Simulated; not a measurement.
# In₂N₂H₈: one molecule under many settings

Aim: run In₂N₂H₈ under a spread of inputs, and see what each costs and gives.

Computed with an electronic-structure code, Gaussian basis. Level: the settings change from run to run.

## Step 1: The geometry

An earlier PBE0-D4 in a triple-zeta def2 set relaxation fixed the geometry. In takes a core potential in def2 sets; no spin-orbit term is included.

SMILES `[NH2+]1[InH2-][NH2+][InH2-]1`, 12 atoms, charge 0, spin multiplicity 1.

Atoms are counted from 1 here; the program's logs count them from 0.

Bond lengths: N1–In2 2.218 Å, N1–In4 2.218 Å, N1–H5 1.013 Å, N1–H6 1.013 Å, In2–N3 2.218 Å, In2–H7 1.721 Å, In2–H8 1.721 Å, N3–In4 2.218 Å, N3–H9 1.013 Å, N3–H10 1.013 Å, In4–H11 1.721 Å, In4–H12 1.721 Å. Angles: In2–N1–In4 96.7°, In2–N1–H5 113.5°, In2–N1–H6 113.5°, In4–N1–H5 113.5°, In4–N1–H6 113.5°, H5–N1–H6 106.3°, N1–In2–N3 83.3°, N1–In2–H7 108.3°, N1–In2–H8 108.3°, N3–In2–H7 108.3°, N3–In2–H8 108.3°, H7–In2–H8 130.2°, In2–N3–In4 96.7°, In2–N3–H9 113.5°, In2–N3–H10 113.5°, In4–N3–H9 113.5°, In4–N3–H10 113.5°, H9–N3–H10 106.3° and more.

## Step 2: PBE0/ANO-RCC-VTZP

This run has coordinates scaled by 1.12.

Input file in.yaml:

```yaml
crystal:
  periodic: [false, false, false]
  atoms:
    - {symbol: N, position_ang: [-1.081029, 0.442153, -1.167773]}
    - {symbol: In, position_ang: [1.402602, 0.381885, -1.153821]}
    - {symbol: N, position_ang: [1.081052, -0.441612, 1.167959]}
    - {symbol: In, position_ang: [-1.402592, -0.381938, 1.153794]}
    - {symbol: H, position_ang: [-1.545229, -0.231076, -1.954906]}
    - {symbol: H, position_ang: [-1.507448, 1.479356, -1.342830]}
    - {symbol: H, position_ang: [2.052399, 2.194086, -1.069647]}
    - {symbol: H, position_ang: [1.978548, -1.097185, -2.246634]}
    - {symbol: H, position_ang: [1.545298, 0.231533, 1.955120]}
    - {symbol: H, position_ang: [1.507422, -1.478860, 1.342939]}
    - {symbol: H, position_ang: [-2.051405, -2.194497, 1.068555]}
    - {symbol: H, position_ang: [-1.979619, 1.096176, 2.247232]}
basis:
  gaussian: {orbitals: ANO-RCC-VTZP}
hamiltonian: {xc: {name: PBE0}}
output: {forces: true}
```

Command:

```console
$ dft run in.yaml --threads 4 --pin off --events-out ev --progress --plain --max-ram 11315MiB
```

The program printed:

```text
Functional definition: PBE0
  name "PBE0"
  cite "Adamo & Barone, J. Chem. Phys. 110, 6158 (1999) doi:10.1063/1.478522"
  cite "Perdew, Burke & Ernzerhof, Phys. Rev. Lett. 77, 3865 (1996) doi:10.1103/PhysRevLett.77.3865"
  parent pbe
  parameter a = 0.25
  parameter kappa = 0.804
  parameter beta = 0.06672455060314922
  exchange = (1 - a)*pbe_x(kappa = kappa, mu = beta*pi^2/3) + a*exact_x
  correlation = pbe_c(beta = beta)
2480 factors; their error is unknown
mean field evaluation 1: about -323132.7664 eV, gradient 8.0e1 eV
mean field evaluation 2: about -323083.8058 eV, gradient 1.5e2 eV
mean field evaluation 4: about -323145.6740 eV, gradient 8.2e0 eV
mean field evaluation 8: about -323145.7764 eV, gradient 4.7e-1 eV
mean field evaluation 16: about -323145.9966 eV, gradient 9.7e-4 eV
mean field -323145.99661350 eV, -11875.3963393226 hartree, gradient 2.4e-5 eV, S^2 0.000000; 0 other end points of the search recorded, 0 dependent functions left out
the calculation of the forces begins
reference -323145.99670327 eV, -11875.3963426216 hartree; 60, 60 occupied and 248, 248 virtual orbitals, 2480 factors
Total energy: -323145.99670327 eV, -11875.3963426216 hartree
Relativity: scalar
Atom 0 at    -1.081029     0.442153    -1.167773 Å, force    -1.364529     0.557022    -1.474392 eV/Å
Atom 1 at     1.402602     0.381885    -1.153821 Å, force    -0.512409    -0.139933     0.421272 eV/Å
Atom 2 at     1.081052    -0.441612     1.167959 Å, force     1.364489    -0.558388     1.473884 eV/Å
Atom 3 at    -1.402592    -0.381938     1.153794 Å, force     0.512292     0.139054    -0.421556 eV/Å
Atom 4 at    -1.545229    -0.231076    -1.954906 Å, force     1.443177     2.299002     2.515344 eV/Å
Atom 5 at    -1.507448     1.479356    -1.342830 Å, force     1.316739    -3.426748     0.466445 eV/Å
Atom 6 at     2.052399     2.194086    -1.069647 Å, force    -0.604233    -1.629640    -0.057260 eV/Å
Atom 7 at     1.978548    -1.097185    -2.246634 Å, force    -0.537966     1.319362     0.997250 eV/Å
Atom 8 at     1.545298     0.231533     1.955120 Å, force    -1.443374    -2.298571    -2.515430 eV/Å
Atom 9 at     1.507422    -1.478860     1.342939 Å, force    -1.316527     3.427010    -0.466079 eV/Å
Atom 10 at    -2.051405    -2.194497     1.068555 Å, force     0.603287     1.630091     0.058338 eV/Å
Atom 11 at    -1.979619     1.096176     2.247232 Å, force     0.539052    -1.318263    -0.997815 eV/Å
Dipole moment:     0.000027     0.000256     0.000080 e Å
```

Run time: 29 s. Hardware: 4 threads of Arm Neoverse V1, shared host; peak memory 2.1 GiB.

Largest force 3.701 eV/Å, dipole 0.00 D.

## Step 3: CAM-B3LYP/STO-3G

Set apart from the defaults: multiplicity 3, atoms shaken by 0.15 Å, D4 dispersion, high accuracy, the search for lower states set to off.

Input file in.yaml:

```yaml
crystal:
  periodic: [false, false, false]
  atoms:
    - {symbol: N, position_ang: [-0.866133, 0.418841, -1.035240]}
    - {symbol: In, position_ang: [1.311481, 0.220576, -1.230020]}
    - {symbol: N, position_ang: [0.855375, -0.373341, 0.886136]}
    - {symbol: In, position_ang: [-1.198608, -0.320611, 0.969354]}
    - {symbol: H, position_ang: [-1.321259, -0.282137, -1.651862]}
    - {symbol: H, position_ang: [-1.337409, 1.285321, -1.058780]}
    - {symbol: H, position_ang: [1.970786, 1.731970, -0.906871]}
    - {symbol: H, position_ang: [1.540607, -1.047204, -1.935826]}
    - {symbol: H, position_ang: [1.452122, 0.514393, 1.541798]}
    - {symbol: H, position_ang: [1.448939, -1.276217, 1.104792]}
    - {symbol: H, position_ang: [-2.035724, -1.723515, 1.208712]}
    - {symbol: H, position_ang: [-1.897944, 0.875498, 1.954436]}
basis:
  gaussian: {orbitals: STO-3G}
magnetization: {spin_polarized: true, initial_magnetization: 2}
hamiltonian: {xc: {name: CAM-B3LYP}, dispersion: d4}
accuracy: high
scf: {lower_state_search: off}
output: {forces: true}
```

Same command.

The program printed:

```text
Functional definition: CAM-B3LYP
  name "CAM-B3LYP"
  cite "Yanai, Tew & Handy, Chem. Phys. Lett. 393, 51 (2004) doi:10.1016/j.cplett.2004.06.011"
  cite "Iikura, Tsuneda, Yanai & Hirao, J. Chem. Phys. 115, 3540 (2001) doi:10.1063/1.1383587"
  cite "Becke, Phys. Rev. A 38, 3098 (1988) doi:10.1103/PhysRevA.38.3098"
  cite "Lee, Yang & Parr, Phys. Rev. B 37, 785 (1988) doi:10.1103/PhysRevB.37.785"
  cite "Vosko, Wilk & Nusair, Can. J. Phys. 58, 1200 (1980) doi:10.1139/p80-159"
  parameter alpha = 0.19
  parameter beta = 0.46
  parameter omega = 0.33/bohr
  parameter ac = 0.81
  # Exact exchange under (alpha + beta erf(omega r))/r, Becke's under what is left of 1/r.
  exchange = (1 - alpha - beta)*b88_x + beta*b88_x_sr(omega) + alpha*exact_x + beta*exact_x_lr(omega)
  correlation = (1 - ac)*vwn5_c + ac*lyp_c
these checks for a lower state are left out or cut short: stability, starts, cluster_reference, orbital_swaps, neighbouring_geometries, increment
1527 factors; integrals over basis functions are off by at most 3.8e-9 eV
334 factors; integrals over basis functions are off by at most 8.9e-10 eV
mean field evaluation 1: about -312457.0599 eV, gradient 2.0e1 eV
mean field evaluation 2: about -312455.0296 eV, gradient 2.8e1 eV
mean field evaluation 4: about -312460.7567 eV, gradient 2.6e0 eV
mean field evaluation 8: about -312460.9349 eV, gradient 8.2e-1 eV
mean field evaluation 16: about -312461.0608 eV, gradient 7.3e-2 eV
mean field evaluation 32: about -312461.0611 eV, gradient 1.7e-5 eV
mean field -312461.06106589 eV, -11482.7322004575 hartree, gradient 4.8e-8 eV, S^2 2.003855; 0 other end points of the search recorded, 0 dependent functions left out
the calculation of the forces begins
reference -312461.06108527 eV, -11482.7322011697 hartree; 61, 59 occupied and 11, 13 virtual orbitals, 1527 factors
Total energy: -312461.32888848 eV, -11482.7420427561 hartree
Atom 0 at    -0.866133     0.418841    -1.035240 Å, force     1.670882    -4.092729     2.628728 eV/Å
Atom 1 at     1.311481     0.220576    -1.230020 Å, force     0.809916     2.933978    -1.605212 eV/Å
Atom 2 at     0.855375    -0.373341     0.886136 Å, force     2.555247     1.983838     3.670050 eV/Å
Atom 3 at    -1.198608    -0.320611     0.969354 Å, force    -1.570348     0.086224     0.902912 eV/Å
Atom 4 at    -1.321259    -0.282137    -1.651862 Å, force    -0.511556     0.603132    -0.639309 eV/Å
Atom 5 at    -1.337409     1.285321    -1.058780 Å, force    -1.559504     2.834001    -1.087683 eV/Å
Atom 6 at     1.970786     1.731970    -0.906871 Å, force    -0.774179    -1.865072     0.215760 eV/Å
Atom 7 at     1.540607    -1.047204    -1.935826 Å, force    -0.037152    -0.580120     0.415132 eV/Å
Atom 8 at     1.452122     0.514393     1.541798 Å, force    -2.066925    -3.459000    -2.412851 eV/Å
Atom 9 at     1.448939    -1.276217     1.104792 Å, force    -0.843949     1.393350    -0.215946 eV/Å
Atom 10 at    -2.035724    -1.723515     1.208712 Å, force     1.131613     1.024054    -0.708998 eV/Å
Atom 11 at    -1.897944     0.875498     1.954436 Å, force     1.195957    -0.861657    -1.162583 eV/Å
Dipole moment:     0.148553    -0.043192     0.011027 e Å
Checks for a lower state left out: stability, starts, cluster_reference, orbital_swaps, neighbouring_geometries, increment
```

Run time: 8.5 s. Hardware: 4 threads of Arm Neoverse V1, shared host; peak memory 0.34 GiB.

Largest force 5.143 eV/Å, dipole 0.74 D, ⟨S²⟩ 2.004.

## Step 4: BHLYP/x2c-TZVPPall

This run has unrestricted orbitals, atoms shaken by 0.03 Å.

Input file in.yaml:

```yaml
crystal:
  periodic: [false, false, false]
  atoms:
    - {symbol: N, position_ang: [-0.999929, 0.374904, -1.019565]}
    - {symbol: In, position_ang: [1.197764, 0.338770, -1.036841]}
    - {symbol: N, position_ang: [0.994465, -0.393965, 1.032353]}
    - {symbol: In, position_ang: [-1.234237, -0.363739, 0.987538]}
    - {symbol: H, position_ang: [-1.434329, -0.197503, -1.753369]}
    - {symbol: H, position_ang: [-1.342421, 1.292598, -1.237398]}
    - {symbol: H, position_ang: [1.861091, 1.919460, -1.004760]}
    - {symbol: H, position_ang: [1.812792, -0.930213, -1.988665]}
    - {symbol: H, position_ang: [1.404181, 0.164329, 1.741338]}
    - {symbol: H, position_ang: [1.304740, -1.292862, 1.214758]}
    - {symbol: H, position_ang: [-1.852672, -1.985845, 0.951534]}
    - {symbol: H, position_ang: [-1.783500, 0.980180, 1.989224]}
basis:
  gaussian: {orbitals: x2c-TZVPPall}
magnetization: {spin_polarized: true, initial_magnetization: 0}
hamiltonian: {xc: {name: BHLYP}}
output: {forces: true}
```

The command is unchanged.

The program printed:

```text
Functional definition: BHLYP
  name "BHLYP"
  cite "Becke, J. Chem. Phys. 98, 1372 (1993) doi:10.1063/1.464304"
  cite "Becke, Phys. Rev. A 38, 3098 (1988) doi:10.1103/PhysRevA.38.3098"
  cite "Lee, Yang & Parr, Phys. Rev. B 37, 785 (1988) doi:10.1103/PhysRevB.37.785"
  parameter a = 0.5
  exchange = (1 - a)*b88_x + a*exact_x
  correlation = lyp_c
2270 factors; their error is unknown
mean field evaluation 1: about -323164.2733 eV, gradient 5.1e1 eV
mean field evaluation 2: about -323158.1597 eV, gradient 6.1e1 eV
mean field evaluation 4: about -323173.7552 eV, gradient 1.7e0 eV
mean field evaluation 8: about -323173.7697 eV, gradient 1.0e-1 eV
mean field evaluation 16: about -323175.3203 eV, gradient 3.3e-4 eV
mean field -323175.32025677 eV, -11876.4739633366 hartree, gradient 4.8e-5 eV, S^2 0.000000; 0 other end points of the search recorded, 0 dependent functions left out
the calculation of the forces begins
reference -323175.32048455 eV, -11876.4739717072 hartree; 60, 60 occupied and 234, 234 virtual orbitals, 2270 factors
Total energy: -323175.32048455 eV, -11876.4739717072 hartree
Relativity: scalar
Atom 0 at    -0.999929     0.374904    -1.019565 Å, force    -0.509699    -0.284800    -1.642299 eV/Å
Atom 1 at     1.197764     0.338770    -1.036841 Å, force     0.552906     0.083351    -0.017876 eV/Å
Atom 2 at     0.994465    -0.393965     1.032353 Å, force    -1.060222     1.159337    -0.487211 eV/Å
Atom 3 at    -1.234237    -0.363739     0.987538 Å, force    -0.457509     0.134150     1.001472 eV/Å
Atom 4 at    -1.434329    -0.197503    -1.753369 Å, force     0.518137     0.254549     0.746281 eV/Å
Atom 5 at    -1.342421     1.292598    -1.237398 Å, force    -0.021073     0.199069     0.325430 eV/Å
Atom 6 at     1.861091     1.919460    -1.004760 Å, force    -0.096975     0.153309     0.024555 eV/Å
Atom 7 at     1.812792    -0.930213    -1.988665 Å, force    -0.022149    -0.258123    -0.198517 eV/Å
Atom 8 at     1.404181     0.164329     1.741338 Å, force     0.160634     0.562026     0.365178 eV/Å
Atom 9 at     1.304740    -1.292862     1.214758 Å, force     0.674267    -1.803712     0.113932 eV/Å
Atom 10 at    -1.852672    -1.985845     0.951534 Å, force     0.121457     0.171957    -0.005261 eV/Å
Atom 11 at    -1.783500     0.980180     1.989224 Å, force     0.140225    -0.371113    -0.225684 eV/Å
Dipole moment:    -0.050710    -0.010195    -0.065621 e Å
```

Run time: 23 s. Hardware: 4 threads of Arm Neoverse V1, shared host; peak memory 1.9 GiB.

Largest force 1.929 eV/Å, dipole 0.40 D, ⟨S²⟩ 0.000.

## Step 5: B3LYP5/def2-TZVP

Options: multiplicity 3.

Input file in.yaml:

```yaml
crystal:
  periodic: [false, false, false]
  atoms:
    - {symbol: N, position_ang: [-0.965205, 0.394779, -1.042654]}
    - {symbol: In, position_ang: [1.252324, 0.340969, -1.030197]}
    - {symbol: N, position_ang: [0.965225, -0.394296, 1.042821]}
    - {symbol: In, position_ang: [-1.252314, -0.341016, 1.030173]}
    - {symbol: H, position_ang: [-1.379668, -0.206317, -1.745452]}
    - {symbol: H, position_ang: [-1.345936, 1.320854, -1.198955]}
    - {symbol: H, position_ang: [1.832499, 1.959005, -0.955042]}
    - {symbol: H, position_ang: [1.766560, -0.979629, -2.005923]}
    - {symbol: H, position_ang: [1.379731, 0.206726, 1.745643]}
    - {symbol: H, position_ang: [1.345913, -1.320411, 1.199053]}
    - {symbol: H, position_ang: [-1.831612, -1.959372, 0.954067]}
    - {symbol: H, position_ang: [-1.767517, 0.978728, 2.006457]}
basis:
  gaussian: {orbitals: def2-TZVP}
magnetization: {spin_polarized: true, initial_magnetization: 2}
hamiltonian: {xc: {name: B3LYP5}}
```

The command is unchanged.

The program printed:

```text
Functional definition: B3LYP5
  name "B3LYP5"
  cite "Stephens, Devlin, Chabalowski & Frisch, J. Phys. Chem. 98, 11623 (1994) doi:10.1021/j100096a001"
  cite "Becke, Phys. Rev. A 38, 3098 (1988) doi:10.1103/PhysRevA.38.3098"
  cite "Lee, Yang & Parr, Phys. Rev. B 37, 785 (1988) doi:10.1103/PhysRevB.37.785"
  cite "Vosko, Wilk & Nusair, Can. J. Phys. 58, 1200 (1980) doi:10.1139/p80-159"
  parameter a0 = 0.2
  parameter ax = 0.72
  parameter ac = 0.81
  exchange = (1 - a0 - ax)*slater_x + ax*b88_x + a0*exact_x
  correlation = (1 - ac)*vwn5_c + ac*lyp_c
1592 factors; their error is unknown
mean field evaluation 1: about -13432.0358 eV, gradient 7.1e1 eV
mean field evaluation 2: about -13344.5306 eV, gradient 1.4e2 eV
mean field evaluation 4: about -13451.2759 eV, gradient 1.8e1 eV
mean field evaluation 8: about -13452.6611 eV, gradient 2.3e-1 eV
mean field evaluation 16: about -13452.7322 eV, gradient 4.0e-3 eV
mean field evaluation 32: about -13452.7322 eV, gradient 4.2e-5 eV
mean field evaluation 64: about -13452.0878 eV, gradient 5.2e-1 eV
mean field -13452.73216565 eV, -494.3787884982 hartree, gradient 4.6e-6 eV, S^2 2.006340; 9 other end points of the search recorded, 0 dependent functions left out
reference -13452.73249659 eV, -494.3788006600 hartree; 33, 31 occupied and 177, 179 virtual orbitals, 1592 factors
Total energy: -13452.73249659 eV, -494.3788006600 hartree
```

It took 34 s on 4 threads of Arm Neoverse V1, shared host; peak memory 1.2 GiB.

⟨S²⟩ 2.006.

## Step 6: r2SCAN50/def2-SVP

Options: D3(BJ) dispersion, high accuracy.

in.yaml, as its differences from that of step 5:

```diff
@@ -16,4 +16,5 @@
 basis:
-  gaussian: {orbitals: def2-TZVP}
-magnetization: {spin_polarized: true, initial_magnetization: 2}
-hamiltonian: {xc: {name: B3LYP5}}
+  gaussian: {orbitals: def2-SVP}
+hamiltonian: {xc: {name: r2SCAN50}, dispersion: d3bj}
+accuracy: high
+output: {forces: true}
```

Launched as before.

The program printed:

```text
Warning: the engine holds no damping parameters fitted to this dispersion correction and functional, so the run takes those fitted to r2scan50 beside the three-body term, which d3bj leaves out (hamiltonian.dispersion, under Limitations)
Functional definition: r2SCAN50
  name "r2SCAN50"
  cite "Bursch, Neugebauer, Ehlert & Grimme, J. Chem. Phys. 156, 134105 (2022) doi:10.1063/5.0086040"
  cite "Furness, Kaplan, Ning, Perdew & Sun, J. Phys. Chem. Lett. 11, 8208 (2020) doi:10.1021/acs.jpclett.0c02405"
  cite "Furness, Kaplan, Ning, Perdew & Sun, J. Phys. Chem. Lett. 11, 9248 (2020) doi:10.1021/acs.jpclett.0c03077"
  parent r2scan
  parameter a = 0.5
  parameter k0 = 0.174
  parameter k1 = 0.065
  parameter a1 = 4.9479
  exchange = (1 - a)*r2scan_x(k0 = k0, k1 = k1, a1 = a1) + a*exact_x
  correlation = r2scan_c
3097 factors; integrals over basis functions are off by at most 3.4e-9 eV
mean field evaluation 1: about -13447.6619 eV, gradient 5.7e1 eV
mean field evaluation 2: about -13445.2659 eV, gradient 6.4e1 eV
mean field evaluation 4: about -13454.1908 eV, gradient 6.0e-1 eV
mean field evaluation 8: about -13454.5065 eV, gradient 3.9e-2 eV
mean field evaluation 16: about -13454.5066 eV, gradient 3.9e-5 eV
mean field -13454.50657171 eV, -494.4439967182 hartree, gradient 4.9e-8 eV, S^2 0.000000; 0 other end points of the search recorded, 0 dependent functions left out
the calculation of the forces begins
reference -13454.50657257 eV, -494.4439967499 hartree; 32, 32 occupied and 88, 88 virtual orbitals, 3097 factors
Total energy: -13454.61620046 eV, -494.4480255004 hartree
Atom 0 at    -0.965205     0.394779    -1.042654 Å, force    -0.014256     0.005427    -0.015570 eV/Å
Atom 1 at     1.252324     0.340969    -1.030197 Å, force    -0.074037    -0.020557     0.060649 eV/Å
Atom 2 at     0.965225    -0.394296     1.042821 Å, force     0.014243    -0.006238     0.015267 eV/Å
Atom 3 at    -1.252314    -0.341016     1.030173 Å, force     0.073950     0.019703    -0.060943 eV/Å
Atom 4 at    -1.379668    -0.206317    -1.745452 Å, force     0.037493     0.101803     0.079281 eV/Å
Atom 5 at    -1.345936     1.320854    -1.198955 Å, force     0.032380    -0.129952    -0.003635 eV/Å
Atom 6 at     1.832499     1.959005    -0.955042 Å, force    -0.010619    -0.073994    -0.018143 eV/Å
Atom 7 at     1.766560    -0.979629    -2.005923 Å, force    -0.007315     0.069515     0.033119 eV/Å
Atom 8 at     1.379731     0.206726     1.745643 Å, force    -0.037504    -0.101401    -0.079144 eV/Å
Atom 9 at     1.345913    -1.320411     1.199053 Å, force    -0.032360     0.130357     0.003808 eV/Å
Atom 10 at    -1.831612    -1.959372     0.954067 Å, force     0.010544     0.074345     0.018368 eV/Å
Atom 11 at    -1.767517     0.978728     2.006457 Å, force     0.007479    -0.069006    -0.033057 eV/Å
Dipole moment:     0.000030     0.000307     0.000098 e Å
```

It took 16 s on 4 threads of Arm Neoverse V1, shared host; peak memory 0.76 GiB.

Largest force 0.134 eV/Å, dipole 0.00 D.

(Part 1 of 2 ends here.)
